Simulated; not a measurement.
# HBrO (triplet): one geometry, many settings at distance Br1–H2 along a hydrogen transfer = 1.816 Å

Aim: run HBrO (triplet) at one geometry under a spread of methods and options, and see what each costs and gives.

Program: an electronic-structure code, Gaussian basis. Level of theory: the settings change from run to run. These are calculated values, not measurements.

4 further runs of the same task are left out: 4 that didn't finish.

### 1 The system

The geometry derives from fragments relaxed apart (PBE0/def2-TZVP) and kept rigid, so it is no stationary point. A hydrogen atom is moved between rigid fragments. No spin-orbit coupling is included. 

3 atoms, charge 0, spin multiplicity 3.

Atoms are counted from 1 here; the program's logs count them from 0.

No contacts short enough for the rule that draws bonds.

### 2 MRCISD+Q(relaxed)(4,4)/STO-3G

in.yaml

```yaml
crystal:
  periodic: [false, false, false]
  atoms:
    - {symbol: Br, position_ang: [0.000000, 0.000000, -1.639667]}
    - {symbol: H, position_ang: [0.000000, 0.000000, 0.176333]}
    - {symbol: O, position_ang: [0.000000, 0.000000, 1.463333]}
basis:
  gaussian: {orbitals: STO-3G}
magnetization: {spin_polarized: false, initial_magnetization: 2}
correlation: {method: fic_mrcisd_q_relaxed, electrons: outside_noble_gas, active_space: {window: {electrons: 4, orbitals: 4}}}
scf: {lower_state_search: light}
```

On the command line:

```sh
dft run in.yaml --threads 1 --pin off --events-out ev --progress --plain --max-ram 2393MiB
```

Output, shortened:

```text
Functional definition: HF
  name "HF"
  cite "Fock, Z. Phys. 61, 126 (1930) doi:10.1007/BF01340294"
  parent pbe
[...]
251 factors; integrals over basis functions are off by at most 1.4e-5 eV
[...]
mean field -71265.75577113 eV, -2618.9682189248 hartree, gradient 1.3e-6 eV, S^2 2.000000; 15 other end points of the search recorded, 0 dependent functions left out
reference -71265.75577113 eV, -2618.9682189248 hartree; 23, 21 occupied and 1, 3 virtual orbitals, 251 factors
state -71266.92120601 eV, -2619.0110478665 hartree
contracted CI cycle   1: correlation 0.00000000 eV, 0.0000000000 hartree, residual 2.40e0 eV
contracted CI cycle   2: correlation -0.12528864 eV, -0.0046042726 hartree, residual 5.10e-1 eV
contracted CI cycle   3: correlation -0.13123798 eV, -0.0048229067 hartree, residual 1.46e-1 eV
contracted CI cycle   4: correlation -0.13187281 eV, -0.0048462362 hartree, residual 6.37e-2 eV
contracted CI cycle   5: correlation -0.13197700 eV, -0.0048500655 hartree, residual 2.15e-2 eV
contracted CI cycle   6: correlation -0.13198966 eV, -0.0048505306 hartree, residual 7.14e-3 eV
contracted CI cycle   7: correlation -0.13199108 eV, -0.0048505826 hartree, residual 2.52e-3 eV
contracted CI cycle   8: correlation -0.13199128 eV, -0.0048505901 hartree, residual 8.93e-4 eV
state -71266.92120601 eV, -2619.0110478665 hartree; corrected -71267.05366069 eV, -2619.0159154864 hartree
state -71266.30920757 eV, -2618.9885573387 hartree
contracted CI cycle   1: correlation 0.00000000 eV, 0.0000000000 hartree, residual 3.00e0 eV
contracted CI cycle   2: correlation -0.20434724 eV, -0.0075096226 hartree, residual 5.94e-1 eV
contracted CI cycle   3: correlation -0.21692527 eV, -0.0079718568 hartree, residual 1.71e-1 eV
contracted CI cycle   4: correlation -0.21807857 eV, -0.0080142395 hartree, residual 1.13e-1 eV
contracted CI cycle   5: correlation -0.21916275 eV, -0.0080540824 hartree, residual 1.32e-1 eV
contracted CI cycle   6: correlation -0.22081786 eV, -0.0081149068 hartree, residual 1.45e-1 eV
contracted CI cycle   7: correlation -0.22148650 eV, -0.0081394788 hartree, residual 3.74e-2 eV
contracted CI cycle   8: correlation -0.22152094 eV, -0.0081407443 hartree, residual 7.01e-3 eV
contracted CI cycle   9: correlation -0.22152285 eV, -0.0081408145 hartree, residual 2.75e-3 eV
contracted CI cycle  10: correlation -0.22152322 eV, -0.0081408283 hartree, residual 1.62e-3 eV
state -71266.30920757 eV, -2618.9885573387 hartree; corrected -71266.53329890 eV, -2618.9967925433 hartree
state -71266.92120601 eV, -2619.0110478665 hartree; corrected -71267.05366069 eV, -2619.0159154864 hartree
the orbitals are reached from a further start. From the first start the search ends at -71266.30919979 eV, -2618.9885570529 hartree
Total energy: -71267.05366069 eV, -2619.0159154864 hartree
```

Run time: 0.87 s. Hardware: 1 thread of AMD EPYC 9R45, shared host.

From the report: 18 determinants; active occupations 1.91, 1.00, 1.00, 0.09.

### 3 CCSD on ROHF/def2-SVP

in.yaml

```yaml
crystal:
  periodic: [false, false, false]
  atoms:
    - {symbol: Br, position_ang: [0.000000, 0.000000, -1.639667]}
    - {symbol: H, position_ang: [0.000000, 0.000000, 0.176333]}
    - {symbol: O, position_ang: [0.000000, 0.000000, 1.463333]}
basis:
  gaussian: {orbitals: def2-SVP}
magnetization: {spin_polarized: false, initial_magnetization: 2}
correlation: {method: ccsd, electrons: valence, diis_vectors: 12}
scf: {lower_state_search: off}
```

Launched as before.

Output, shortened:

```text
Functional definition: HF
  name "HF"
  cite "Fock, Z. Phys. 61, 126 (1930) doi:10.1007/BF01340294"
  parent pbe
[...]
489 factors; integrals over basis functions are off by at most 1.5e-3 eV
[...]
mean field -72037.82200855 eV, -2647.3411298247 hartree, gradient 4.8e-6 eV, S^2 2.000000; 0 other end points of the search recorded, 0 dependent functions left out
10 core orbitals not correlated: weight in the atoms' cores, before any rotation towards them, 1.000 or more for the frozen orbitals, at most 0.000 for the correlated occupied ones
reference -72037.82200855 eV, -2647.3411298247 hartree; 13, 11 occupied and 28, 30 virtual orbitals, 489 factors
second order -9.59831019 eV of doubles, -0.12155888 eV of singles
cycle   1  -10.04222394 eV  change   -3.2e-1 eV  update   5.6e-2
[...]
cycle  14  -10.34038013 eV  change    1.9e-5 eV  update   1.7e-5
Total energy: -72048.16238868 eV, -2647.7211317855 hartree
Checks for a lower state left out: stability, starts, cluster_reference, orbital_swaps, neighbouring_geometries, increment
```

Wall time 0.69 s (1 thread of AMD EPYC 9R45, shared host).

From the report: correlation -10.3404 eV; T1 0.044; largest double amplitude 0.08.

### 4 NEVPT2(18,10)/cc-pVDZ

Changes to in.yaml since step 3:

```diff
@@ -7,5 +7,4 @@
 basis:
-  gaussian: {orbitals: def2-SVP}
+  gaussian: {orbitals: cc-pVDZ}
 magnetization: {spin_polarized: false, initial_magnetization: 2}
-correlation: {method: ccsd, electrons: valence, diis_vectors: 12}
-scf: {lower_state_search: off}
+correlation: {method: sc_nevpt2, electrons: valence, active_space: {window: {electrons: 18, orbitals: 10}}}
```

Same command.

Output, shortened:

```text
Functional definition: HF
  name "HF"
  cite "Fock, Z. Phys. 61, 126 (1930) doi:10.1007/BF01340294"
  parent pbe
[...]
492 factors; integrals over basis functions are off by at most 1.6e-3 eV
[...]
mean field -72047.60576032 eV, -2647.7006760706 hartree, gradient 9.1e-6 eV, S^2 2.000000; 18 other end points of the search recorded, 0 dependent functions left out
reference -72047.60576032 eV, -2647.7006760706 hartree; 23, 21 occupied and 23, 25 virtual orbitals, 492 factors
state -72047.60578122 eV, -2647.7006768387 hartree
state -72047.60578122 eV, -2647.7006768387 hartree; corrected -72053.55697186 eV, -2647.9193790609 hartree
state -72047.06323105 eV, -2647.6807384875 hartree
state -72047.06323105 eV, -2647.6807384875 hartree; corrected -72053.55813472 eV, -2647.9194217950 hartree
state -72047.06323105 eV, -2647.6807384875 hartree; corrected -72053.55813472 eV, -2647.9194217950 hartree
the orbitals are reached from a further start. From the first start the search ends at -72047.60578122 eV, -2647.7006768387 hartree
WARN: 6 active orbitals are nearly empty or full. The corrections depend on them more than the energy does, and are more stable in an active space without them
WARN: the results are in doubt because another end's mean lies 0.543 eV lower, and its corrected mean 0.001 eV higher
Total energy: -72053.55813472 eV, -2647.9194217950 hartree
In doubt: another end's mean lies 0.543 eV lower, and its corrected mean 0.001 eV higher
```

Run time: 6.5 s. Hardware: 1 thread of AMD EPYC 9R45, shared host.

From the report: 52 determinants; active occupations 2.00, 2.00, 2.00, 2.00, 2.00, 2.00, 1.98, 1.98, 1.02, 1.02. Mind the lines of doubt at the end of the log.

### 5 The runs in one table

 † marks a result that the program doubts.

```
                        level         correlated  functions  energy (eV)    time
MRCISD+Q(relaxed)(4,4)/STO-3G  outside noble gas         24  -71267.0537  0.87 s
        CCSD on ROHF/def2-SVP            valence         51  -72048.1624  0.69 s
      NEVPT2(18,10)/cc-pVDZ †            valence         46  -72053.5581   6.5 s
```

### 6 What came out

```
quantity                           value
    runs                               3
quickest   CCSD on ROHF/def2-SVP, 0.69 s
 slowest  NEVPT2(18,10)/cc-pVDZ †, 6.5 s
```

In words: Total energies in different bases, with other cores or another treatment of relativity can't be set against each other. NEVPT2(18,10)/cc-pVDZ † took 9 times as long as CCSD on ROHF/def2-SVP; the jobs differ in more than the method.
